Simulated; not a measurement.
# C3H9NSi: one molecule under many settings

How do the results and run time of C3H9NSi respond when the settings are drawn wide?

Program: an electronic-structure code, Gaussian basis. Level of theory: the settings change from run to run. These are calculated values, not measurements.

## 1. The geometry

An earlier PBE0-D4 in a triple-zeta def2 set relaxation fixed the geometry.

SMILES `C[Si]N(C)C`, 14 atoms, charge 0, spin multiplicity 1.

Atoms are counted from 1 here; the program's logs count them from 0.

Bond lengths: C1–Si2 1.908 Å, C1–H6 1.096 Å, C1–H7 1.096 Å, C1–H8 1.093 Å, Si2–N3 1.719 Å, N3–C4 1.444 Å, N3–C5 1.449 Å, C4–H9 1.088 Å, C4–H10 1.097 Å, C4–H11 1.097 Å, C5–H12 1.097 Å, C5–H13 1.097 Å, C5–H14 1.092 Å. Angles: Si2–C1–H6 112.2°, Si2–C1–H7 112.3°, Si2–C1–H8 109.3°, H6–C1–H7 107.8°, H6–C1–H8 107.6°, H7–C1–H8 107.6°, C1–Si2–N3 101.5°, Si2–N3–C4 129.9°, Si2–N3–C5 118.4°, C4–N3–C5 111.8°, N3–C4–H9 111.2°, N3–C4–H10 110.8°, N3–C4–H11 110.8°, H9–C4–H10 108.3°, H9–C4–H11 108.3°, H10–C4–H11 107.2°, N3–C5–H12 111.1°, N3–C5–H13 111.1° and more.

## 2. CAM-B3LYP/6-31G*

Set apart from the defaults: high accuracy, the search for lower states set to light.

The input, in.yaml:

```yaml
crystal:
  periodic: [false, false, false]
  atoms:
    - {symbol: C, position_ang: [-1.926928, 0.083857, 1.290031]}
    - {symbol: Si, position_ang: [-0.859967, 1.344248, 0.334757]}
    - {symbol: N, position_ang: [0.370441, 0.332328, -0.310895]}
    - {symbol: C, position_ang: [0.561794, -1.093109, -0.176987]}
    - {symbol: C, position_ang: [1.404995, 0.939127, -1.123545]}
    - {symbol: H, position_ang: [-2.344849, -0.686650, 0.632231]}
    - {symbol: H, position_ang: [-1.362497, -0.422496, 2.081162]}
    - {symbol: H, position_ang: [-2.763722, 0.604311, 1.762257]}
    - {symbol: H, position_ang: [-0.219631, -1.539167, 0.434369]}
    - {symbol: H, position_ang: [1.531363, -1.314458, 0.286965]}
    - {symbol: H, position_ang: [0.552143, -1.581751, -1.159560]}
    - {symbol: H, position_ang: [2.397159, 0.779287, -0.683394]}
    - {symbol: H, position_ang: [1.415112, 0.511299, -2.133763]}
    - {symbol: H, position_ang: [1.231584, 2.013975, -1.204729]}
basis:
  gaussian: {orbitals: "6-31G*"}
hamiltonian: {xc: {name: CAM-B3LYP}}
accuracy: high
scf: {lower_state_search: light}
output: {forces: true}
```

On the command line:

```console
dft run in.yaml --threads 4 --pin off --events-out ev --progress --plain --max-ram 10444MiB
```

The program printed, cut to the lines that bear on the results:

```text
Functional definition: CAM-B3LYP
  name "CAM-B3LYP"
  cite "Yanai, Tew & Handy, Chem. Phys. Lett. 393, 51 (2004) doi:10.1016/j.cplett.2004.06.011"
  cite "Iikura, Tsuneda, Yanai & Hirao, J. Chem. Phys. 115, 3540 (2001) doi:10.1063/1.1383587"
  cite "Becke, Phys. Rev. A 38, 3098 (1988) doi:10.1103/PhysRevA.38.3098"
  cite "Lee, Yang & Parr, Phys. Rev. B 37, 785 (1988) doi:10.1103/PhysRevB.37.785"
  cite "Vosko, Wilk & Nusair, Can. J. Phys. 58, 1200 (1980) doi:10.1139/p80-159"
[...]
  # Exact exchange under (alpha + beta erf(omega r))/r, Becke's under what is left of 1/r.
[...]
2373 factors; integrals over basis functions are off by at most 4.7e-9 eV
482 factors; integrals over basis functions are off by at most 2.0e-9 eV
[...]
mean field -12621.90553745 eV, -463.8464730663 hartree, gradient 2.8e-8 eV, S^2 0.000000; 0 other end points of the search recorded, 0 dependent functions left out
[...]
reference -12621.90555696 eV, -463.8464737834 hartree; 24, 24 occupied and 73, 73 virtual orbitals, 2373 factors
Total energy: -12621.90555696 eV, -463.8464737834 hartree
Atom 0 at    -1.926928     0.083857     1.290031 Å, force    -0.018590    -0.028977     0.014932 eV/Å
Atom 1 at    -0.859967     1.344248     0.334757 Å, force    -0.097116     0.244099     0.021956 eV/Å
Atom 2 at     0.370441     0.332328    -0.310895 Å, force    -0.069935     0.062071     0.035626 eV/Å
Atom 3 at     0.561794    -1.093109    -0.176987 Å, force     0.038673    -0.219843     0.014197 eV/Å
Atom 4 at     1.404995     0.939127    -1.123545 Å, force     0.162685     0.089268    -0.126678 eV/Å
Atom 5 at    -2.344849    -0.686650     0.632231 Å, force    -0.040222    -0.050138     0.006080 eV/Å
Atom 6 at    -1.362497    -0.422496     2.081162 Å, force    -0.011332    -0.041986     0.047469 eV/Å
Atom 7 at    -2.763722     0.604311     1.762257 Å, force    -0.051695     0.000344     0.035315 eV/Å
Atom 8 at    -0.219631    -1.539167     0.434369 Å, force    -0.022508    -0.031157     0.021061 eV/Å
Atom 9 at     1.531363    -1.314458     0.286965 Å, force     0.041370    -0.010671     0.024640 eV/Å
Atom 10 at     0.552143    -1.581751    -1.159560 Å, force    -0.004466    -0.023224    -0.043263 eV/Å
Atom 11 at     2.397159     0.779287    -0.683394 Å, force     0.046082    -0.003777     0.015643 eV/Å
Atom 12 at     1.415112     0.511299    -2.133763 Å, force     0.004222    -0.015253    -0.046083 eV/Å
Atom 13 at     1.231584     2.013975    -1.204729 Å, force     0.022832     0.029244    -0.020895 eV/Å
Dipole moment:     0.209819    -0.418994    -0.064634 e Å
```

It took 4.4 s on 4 threads of Arm Neoverse V2, shared host; peak memory 0.64 GiB.

Largest force 0.264 eV/Å, dipole 2.27 D.

## 3. B2GP-PLYP/STO-3G

Set apart from the defaults: multiplicity 3, relativity set to none.

in.yaml, as its differences from that of step 2:

```diff
@@ -18,6 +18,5 @@
 basis:
-  gaussian: {orbitals: "6-31G*"}
-hamiltonian: {xc: {name: CAM-B3LYP}}
-accuracy: high
-scf: {lower_state_search: light}
+  gaussian: {orbitals: STO-3G}
+magnetization: {spin_polarized: true, initial_magnetization: 2}
+hamiltonian: {xc: {name: B2GP-PLYP}, pseudopotentials: {relativity: none}}
 output: {forces: true}
```

The command is unchanged.

The program printed, cut to the lines that bear on the results:

```text
Functional definition: B2GP-PLYP
  name "B2GP-PLYP"
  cite "Karton, Tarnopolsky, Lamère, Schatz & Martin, J. Phys. Chem. A 112, 12868 (2008) doi:10.1021/jp801805p"
  cite "Becke, Phys. Rev. A 38, 3098 (1988) doi:10.1103/PhysRevA.38.3098"
  cite "Lee, Yang & Parr, Phys. Rev. B 37, 785 (1988) doi:10.1103/PhysRevB.37.785"
[...]
503 factors; integrals over basis functions are off by at most 3.3e-5 eV
[...]
mean field -12454.39438150 eV, -457.6905516284 hartree, gradient 2.9e-6 eV, S^2 2.000582; 0 other end points of the search recorded, 0 dependent functions left out
9 core orbitals not correlated: weight in the atoms' cores, before any rotation towards them, 1.000 or more for the frozen orbitals, at most 0.000 for the correlated occupied ones
reference -12454.39448057 eV, -457.6905552692 hartree; 16, 14 occupied and 13, 15 virtual orbitals, 503 factors
[...]
Atom 4 at     1.404995     0.939127    -1.123545 Å, force     0.394854    -0.001178    -0.266938 eV/Å
Atom 5 at    -2.344849    -0.686650     0.632231 Å, force    -0.019541     0.024447    -0.104644 eV/Å
Atom 6 at    -1.362497    -0.422496     2.081162 Å, force     0.088779     0.056086     0.048663 eV/Å
Atom 7 at    -2.763722     0.604311     1.762257 Å, force    -0.240106    -0.111897     0.184223 eV/Å
Atom 8 at    -0.219631    -1.539167     0.434369 Å, force    -0.287575    -0.258380     0.242457 eV/Å
Atom 9 at     1.531363    -1.314458     0.286965 Å, force     0.416988    -0.270979     0.218156 eV/Å
Atom 10 at     0.552143    -1.581751    -1.159560 Å, force     0.008766    -0.382840    -0.385370 eV/Å
Atom 11 at     2.397159     0.779287    -0.683394 Å, force     0.570029     0.053968    -0.001893 eV/Å
Atom 12 at     1.415112     0.511299    -2.133763 Å, force     0.212456    -0.043553    -0.529871 eV/Å
Atom 13 at     1.231584     2.013975    -1.204729 Å, force     0.076080     0.418802    -0.128883 eV/Å
Dipole moment:    -0.047313     0.251964    -0.014707 e Å
```

Wall time 2 s (4 threads of Arm Neoverse V2, shared host); peak memory 0.64 GiB.

Largest force 1.937 eV/Å, dipole 1.23 D, ⟨S²⟩ 2.001.

## 4. SVWN5/pcseg-2

Options: charge +1, multiplicity 2, atoms shaken by 0.15 Å.

The input, in.yaml:

```yaml
crystal:
  periodic: [false, false, false]
  atoms:
    - {symbol: C, position_ang: [-1.811848, -0.002022, 1.329492]}
    - {symbol: Si, position_ang: [-0.713050, 1.266585, 0.301057]}
    - {symbol: N, position_ang: [0.418932, 0.342261, -0.344490]}
    - {symbol: C, position_ang: [0.665589, -0.863976, -0.163020]}
    - {symbol: C, position_ang: [1.503795, 0.634862, -1.323699]}
    - {symbol: H, position_ang: [-2.247659, -0.707285, 0.534072]}
    - {symbol: H, position_ang: [-1.246180, -0.577242, 2.135054]}
    - {symbol: H, position_ang: [-2.645396, 0.472889, 1.591155]}
    - {symbol: H, position_ang: [-0.487572, -1.280922, 0.414668]}
    - {symbol: H, position_ang: [1.785428, -1.280059, 0.160375]}
    - {symbol: H, position_ang: [0.499928, -1.451690, -1.190054]}
    - {symbol: H, position_ang: [2.361662, 0.617624, -0.778099]}
    - {symbol: H, position_ang: [1.378991, 0.465342, -1.937072]}
    - {symbol: H, position_ang: [1.464955, 2.044228, -1.272570]}
basis:
  gaussian: {orbitals: pcseg-2}
total_charge: 1
magnetization: {spin_polarized: true, initial_magnetization: 1}
hamiltonian: {xc: {name: SVWN5}}
output: {forces: true}
```

Launched as before.

The program printed, cut to the lines that bear on the results:

```text
Functional definition: SVWN5
  name "SVWN5"
  cite "Dirac, Proc. Camb. Phil. Soc. 26, 376 (1930) doi:10.1017/S0305004100016108"
  cite "Slater, Phys. Rev. 81, 385 (1951) doi:10.1103/PhysRev.81.385"
  cite "Vosko, Wilk & Nusair, Can. J. Phys. 58, 1200 (1980) doi:10.1139/p80-159"
[...]
1358 factors; their error is unknown
[...]
mean field -12531.69705419 eV, -460.5313724522 hartree, gradient 8.1e-6 eV, S^2 0.753665; 2 other end points of the search recorded, 0 dependent functions left out
[...]
reference -12531.69710517 eV, -460.5313743256 hartree; 24, 23 occupied and 256, 257 virtual orbitals, 1358 factors
Total energy: -12531.69710517 eV, -460.5313743256 hartree
Atom 0 at    -1.811848    -0.002022     1.329492 Å, force     3.285069    -2.332405    -2.310623 eV/Å
Atom 1 at    -0.713050     1.266585     0.301057 Å, force    -2.244409     0.410302     1.836341 eV/Å
[...]
Atom 4 at     1.503795     0.634862    -1.323699 Å, force     8.937214    25.176856    61.794185 eV/Å
Atom 5 at    -2.247659    -0.707285     0.534072 Å, force     0.745194     0.405015     0.717586 eV/Å
Atom 6 at    -1.246180    -0.577242     2.135054 Å, force    -0.683307     0.834398    -0.737190 eV/Å
Atom 7 at    -2.645396     0.472889     1.591155 Å, force    -3.558683     2.440080     1.980027 eV/Å
Atom 8 at    -0.487572    -1.280922     0.414668 Å, force     3.808890    -0.036394    -0.893006 eV/Å
Atom 9 at     1.785428    -1.280059     0.160375 Å, force    -2.705442     1.128883    -0.009432 eV/Å
Atom 10 at     0.499928    -1.451690    -1.190054 Å, force     0.374958     0.564039     1.457430 eV/Å
Atom 11 at     2.361662     0.617624    -0.778099 Å, force     2.886922    -0.936769     0.841847 eV/Å
Atom 12 at     1.378991     0.465342    -1.937072 Å, force   -12.271436   -17.865235   -61.584640 eV/Å
Atom 13 at     1.464955     2.044228    -1.272570 Å, force     0.122606    -3.476549    -0.776570 eV/Å
Dipole moment:    -0.136896     0.080558     0.057725 e Å
```

Run time: 3.3 s. Hardware: 4 threads of Arm Neoverse V2, shared host; peak memory 0.64 GiB.

Largest force 67.322 eV/Å, ⟨S²⟩ 0.754.

## 5. r2SCANh/aug-pcseg-2

Set apart from the defaults: atoms shaken by 0.03 Å, D3(BJ) dispersion, the search for lower states set to full.

The input, in.yaml:

```yaml
crystal:
  periodic: [false, false, false]
  atoms:
    - {symbol: C, position_ang: [-1.892519, 0.108055, 1.302079]}
    - {symbol: Si, position_ang: [-0.859282, 1.374311, 0.435443]}
    - {symbol: N, position_ang: [0.424225, 0.353641, -0.300358]}
    - {symbol: C, position_ang: [0.565943, -1.106778, -0.144936]}
    - {symbol: C, position_ang: [1.430128, 0.954503, -1.093500]}
    - {symbol: H, position_ang: [-2.384989, -0.667824, 0.624377]}
    - {symbol: H, position_ang: [-1.377323, -0.385506, 2.114438]}
    - {symbol: H, position_ang: [-2.740200, 0.625340, 1.849645]}
    - {symbol: H, position_ang: [-0.224526, -1.563034, 0.406394]}
    - {symbol: H, position_ang: [1.528100, -1.299601, 0.301207]}
    - {symbol: H, position_ang: [0.549104, -1.631369, -1.140861]}
    - {symbol: H, position_ang: [2.364302, 0.785221, -0.700611]}
    - {symbol: H, position_ang: [1.377757, 0.486412, -2.133386]}
    - {symbol: H, position_ang: [1.177544, 2.012575, -1.180231]}
basis:
  gaussian: {orbitals: aug-pcseg-2}
hamiltonian: {xc: {name: r2SCANh}, dispersion: d3bj}
scf: {lower_state_search: full}
output: {forces: true}
```

The command is unchanged.

The program printed, cut to the lines that bear on the results:

```text
Warning: the engine holds no damping parameters fitted to this dispersion correction and functional, so the run takes those fitted to r2scanh beside the three-body term, which d3bj leaves out (hamiltonian.dispersion, under Limitations)
Functional definition: r2SCANh
  name "r2SCANh"
  cite "Bursch, Neugebauer, Ehlert & Grimme, J. Chem. Phys. 156, 134105 (2022) doi:10.1063/5.0086040"
  cite "Furness, Kaplan, Ning, Perdew & Sun, J. Phys. Chem. Lett. 11, 8208 (2020) doi:10.1021/acs.jpclett.0c02405"
  cite "Furness, Kaplan, Ning, Perdew & Sun, J. Phys. Chem. Lett. 11, 9248 (2020) doi:10.1021/acs.jpclett.0c03077"
  parent r2scan
[...]
1679 factors; their error is unknown
[...]
mean field -12622.83631730 eV, -463.8806785950 hartree, gradient 5.7e-5 eV, S^2 0.000000; 0 other end points of the search recorded, 0 dependent functions left out
[...]
reference -12622.83634278 eV, -463.8806795313 hartree; 24, 24 occupied and 417, 417 virtual orbitals, 1679 factors
[...]
Atom 3 at     0.565943    -1.106778    -0.144936 Å, force     0.302291     0.642502    -1.743439 eV/Å
Atom 4 at     1.430128     0.954503    -1.093500 Å, force    -2.271286    -0.090664    -2.651453 eV/Å
Atom 5 at    -2.384989    -0.667824     0.624377 Å, force     0.725035     0.887928     0.867756 eV/Å
Atom 6 at    -1.377323    -0.385506     2.114438 Å, force     0.379794    -0.458782     0.078081 eV/Å
Atom 7 at    -2.740200     0.625340     1.849645 Å, force     0.778666    -0.409622    -0.815177 eV/Å
Atom 8 at    -0.224526    -1.563034     0.406394 Å, force    -0.406393     0.048854     0.637615 eV/Å
Atom 9 at     1.528100    -1.299601     0.301207 Å, force     0.342487    -0.356693     0.303947 eV/Å
Atom 10 at     0.549104    -1.631369    -1.140861 Å, force     0.163934     0.613891     0.613080 eV/Å
Atom 11 at     2.364302     0.785221    -0.700611 Å, force     2.424722    -0.170152     0.851463 eV/Å
Atom 12 at     1.377757     0.486412    -2.133386 Å, force     0.343450     0.685358     0.985262 eV/Å
Atom 13 at     1.177544     2.012575    -1.180231 Å, force     0.452109    -0.002935    -0.076810 eV/Å
Dipole moment:     0.131666    -0.416024    -0.004186 e Å
```

Run time: 19 s. Hardware: 4 threads of Arm Neoverse V2, shared host; peak memory 2.3 GiB.

Largest force 3.492 eV/Å, dipole 2.10 D.

## 6. revPBE/def2-mTZVPP

Options: charge -1, multiplicity 2, atoms shaken by 0.03 Å, D4 dispersion.

The input, in.yaml:

```yaml
crystal:
  periodic: [false, false, false]
  atoms:
    - {symbol: C, position_ang: [-1.956903, 0.093929, 1.292027]}
    - {symbol: Si, position_ang: [-0.857667, 1.388803, 0.325244]}
    - {symbol: N, position_ang: [0.376933, 0.317932, -0.291440]}
    - {symbol: C, position_ang: [0.603966, -1.071353, -0.154617]}
    - {symbol: C, position_ang: [1.396112, 0.941225, -1.069562]}
    - {symbol: H, position_ang: [-2.327641, -0.685323, 0.670423]}
    - {symbol: H, position_ang: [-1.371601, -0.464845, 2.085049]}
    - {symbol: H, position_ang: [-2.692859, 0.560656, 1.745291]}
    - {symbol: H, position_ang: [-0.152335, -1.491210, 0.464244]}
    - {symbol: H, position_ang: [1.541319, -1.310972, 0.276214]}
    - {symbol: H, position_ang: [0.579736, -1.626721, -1.218355]}
    - {symbol: H, position_ang: [2.418389, 0.825642, -0.681128]}
    - {symbol: H, position_ang: [1.391087, 0.485394, -2.079465]}
    - {symbol: H, position_ang: [1.227747, 1.904930, -1.141233]}
basis:
  gaussian: {orbitals: def2-mTZVPP}
total_charge: -1
magnetization: {spin_polarized: true, initial_magnetization: 1}
hamiltonian: {xc: {name: revPBE}, dispersion: d4}
output: {forces: true}
```

Same command.

The program printed, cut to the lines that bear on the results:

```text
Functional definition: revPBE
  name "revPBE"
  cite "Zhang & Yang, Phys. Rev. Lett. 80, 890 (1998) doi:10.1103/PhysRevLett.80.890"
  cite "Perdew, Burke & Ernzerhof, Phys. Rev. Lett. 77, 3865 (1996) doi:10.1103/PhysRevLett.77.3865"
[...]
1472 factors; their error is unknown
[...]
mean field -12622.07438941 eV, -463.8526782617 hartree, gradient 6.2e-6 eV, S^2 0.755648; 0 other end points of the search recorded, 0 dependent functions left out
[...]
reference -12622.07444120 eV, -463.8526801649 hartree; 25, 24 occupied and 128, 129 virtual orbitals, 1472 factors
Total energy: -12623.26044011 eV, -463.8962648208 hartree
Atom 0 at    -1.956903     0.093929     1.292027 Å, force     4.869053    -2.442590    -0.903560 eV/Å
Atom 1 at    -0.857667     1.388803     0.325244 Å, force    -1.317674     1.532355     0.570290 eV/Å
[...]
Atom 4 at     1.396112     0.941225    -1.069562 Å, force     0.877008    -4.872150    -0.265576 eV/Å
Atom 5 at    -2.327641    -0.685323     0.670423 Å, force    -0.729448    -0.921013    -0.964215 eV/Å
Atom 6 at    -1.371601    -0.464845     2.085049 Å, force    -0.257592     0.453203    -0.304919 eV/Å
Atom 7 at    -2.692859     0.560656     1.745291 Å, force    -4.076837     2.511064     2.379370 eV/Å
Atom 8 at    -0.152335    -1.491210     0.464244 Å, force    -0.918261    -0.700782     0.584514 eV/Å
Atom 9 at     1.541319    -1.310972     0.276214 Å, force     1.724946    -0.373283     0.659260 eV/Å
Atom 10 at     0.579736    -1.626721    -1.218355 Å, force     0.020067     0.594148     1.445721 eV/Å
Atom 11 at     2.418389     0.825642    -0.681128 Å, force     0.419531    -0.261586     0.338373 eV/Å
Atom 12 at     1.391087     0.485394    -2.079465 Å, force     0.232108     0.074520    -0.384710 eV/Å
Atom 13 at     1.227747     1.904930    -1.141233 Å, force    -1.018146     5.332962    -0.520324 eV/Å
Dipole moment:     0.616344    -0.908904    -0.181181 e Å
```

Wall time 2.5 s (4 threads of Arm Neoverse V2, shared host); peak memory 0.64 GiB.

Largest force 5.522 eV/Å, ⟨S²⟩ 0.756.

## 7. CAM-B3LYP/6-31G

Set apart from the defaults: D3(BJ) dispersion.

The input, in.yaml:

```yaml
crystal:
  periodic: [false, false, false]
  atoms:
    - {symbol: C, position_ang: [-1.926928, 0.083857, 1.290031]}
    - {symbol: Si, position_ang: [-0.859967, 1.344248, 0.334757]}
    - {symbol: N, position_ang: [0.370441, 0.332328, -0.310895]}
    - {symbol: C, position_ang: [0.561794, -1.093109, -0.176987]}
    - {symbol: C, position_ang: [1.404995, 0.939127, -1.123545]}
    - {symbol: H, position_ang: [-2.344849, -0.686650, 0.632231]}
    - {symbol: H, position_ang: [-1.362497, -0.422496, 2.081162]}
    - {symbol: H, position_ang: [-2.763722, 0.604311, 1.762257]}
    - {symbol: H, position_ang: [-0.219631, -1.539167, 0.434369]}
    - {symbol: H, position_ang: [1.531363, -1.314458, 0.286965]}
    - {symbol: H, position_ang: [0.552143, -1.581751, -1.159560]}
    - {symbol: H, position_ang: [2.397159, 0.779287, -0.683394]}
    - {symbol: H, position_ang: [1.415112, 0.511299, -2.133763]}
    - {symbol: H, position_ang: [1.231584, 2.013975, -1.204729]}
basis:
  gaussian: {orbitals: 6-31G}
hamiltonian: {xc: {name: CAM-B3LYP}, dispersion: d3bj}
```

Launched as before.

The program printed, cut to the lines that bear on the results:

```text
Functional definition: CAM-B3LYP
  name "CAM-B3LYP"
  cite "Yanai, Tew & Handy, Chem. Phys. Lett. 393, 51 (2004) doi:10.1016/j.cplett.2004.06.011"
  cite "Iikura, Tsuneda, Yanai & Hirao, J. Chem. Phys. 115, 3540 (2001) doi:10.1063/1.1383587"
  cite "Becke, Phys. Rev. A 38, 3098 (1988) doi:10.1103/PhysRevA.38.3098"
  cite "Lee, Yang & Parr, Phys. Rev. B 37, 785 (1988) doi:10.1103/PhysRevB.37.785"
  cite "Vosko, Wilk & Nusair, Can. J. Phys. 58, 1200 (1980) doi:10.1139/p80-159"
[...]
  # Exact exchange under (alpha + beta erf(omega r))/r, Becke's under what is left of 1/r.
[...]
941 factors; integrals over basis functions are off by at most 1.9e-4 eV
387 factors; integrals over basis functions are off by at most 5.9e-6 eV
[...]
mean field -12619.94121676 eV, -463.7742856124 hartree, gradient 5.1e-5 eV, S^2 0.000000; 0 other end points of the search recorded, 0 dependent functions left out
reference -12619.94132519 eV, -463.7742895971 hartree; 24, 24 occupied and 43, 43 virtual orbitals, 941 factors
Total energy: -12620.19761214 eV, -463.7837079688 hartree
```

Run time: 0.85 s. Hardware: 4 threads of Arm Neoverse V2, shared host; peak memory 0.64 GiB.

## 8. r2SCAN/6-31G

Set apart from the defaults: charge -1, multiplicity 2, a grid of angular degree 23, D4 dispersion, high accuracy.

in.yaml, as its differences from that of step 7:

```diff
@@ -18,3 +18,6 @@
 basis:
-  gaussian: {orbitals: 6-31G}
-hamiltonian: {xc: {name: CAM-B3LYP}, dispersion: d3bj}
+  gaussian: {orbitals: 6-31G, final_grid: {core_spheres: 8, valence_spheres: 7, degree: 23}}
+total_charge: -1
+magnetization: {spin_polarized: true, initial_magnetization: 1}
+hamiltonian: {xc: {name: r2SCAN}, dispersion: d4}
+accuracy: high
```

Same command.

The program printed:

```text
Functional definition: r2SCAN
  name "r2SCAN"
  cite "Furness, Kaplan, Ning, Perdew & Sun, J. Phys. Chem. Lett. 11, 8208 (2020) doi:10.1021/acs.jpclett.0c02405"
  cite "Furness, Kaplan, Ning, Perdew & Sun, J. Phys. Chem. Lett. 11, 9248 (2020) doi:10.1021/acs.jpclett.0c03077"
  parent r2scan
  parameter k0 = 0.174
  parameter k1 = 0.065
  parameter a1 = 4.9479
  exchange = r2scan_x(k0 = k0, k1 = k1, a1 = a1)
  correlation = r2scan_c
1859 factors; integrals over basis functions are off by at most 3.9e-9 eV
mean field evaluation 1: about -12613.3341 eV, gradient 3.0e1 eV
mean field evaluation 2: about -12609.1320 eV, gradient 4.1e1 eV
mean field evaluation 4: about -12618.0489 eV, gradient 2.1e0 eV
mean field evaluation 8: about -12618.0543 eV, gradient 4.5e-2 eV
mean field evaluation 16: about -12618.0543 eV, gradient 5.0e-5 eV
mean field -12618.05427828 eV, -463.7049419025 hartree, gradient 7.4e-8 eV, S^2 0.754466; 0 other end points of the search recorded, 0 dependent functions left out
reference -12618.05428071 eV, -463.7049419916 hartree; 25, 24 occupied and 42, 43 virtual orbitals, 1859 factors
Total energy: -12618.14716623 eV, -463.7083554716 hartree
```

Wall time 1.6 s (4 threads of Arm Neoverse V2, shared host); peak memory 0.64 GiB.

⟨S²⟩ 0.754.

(Part 1 of 2 ends here.)
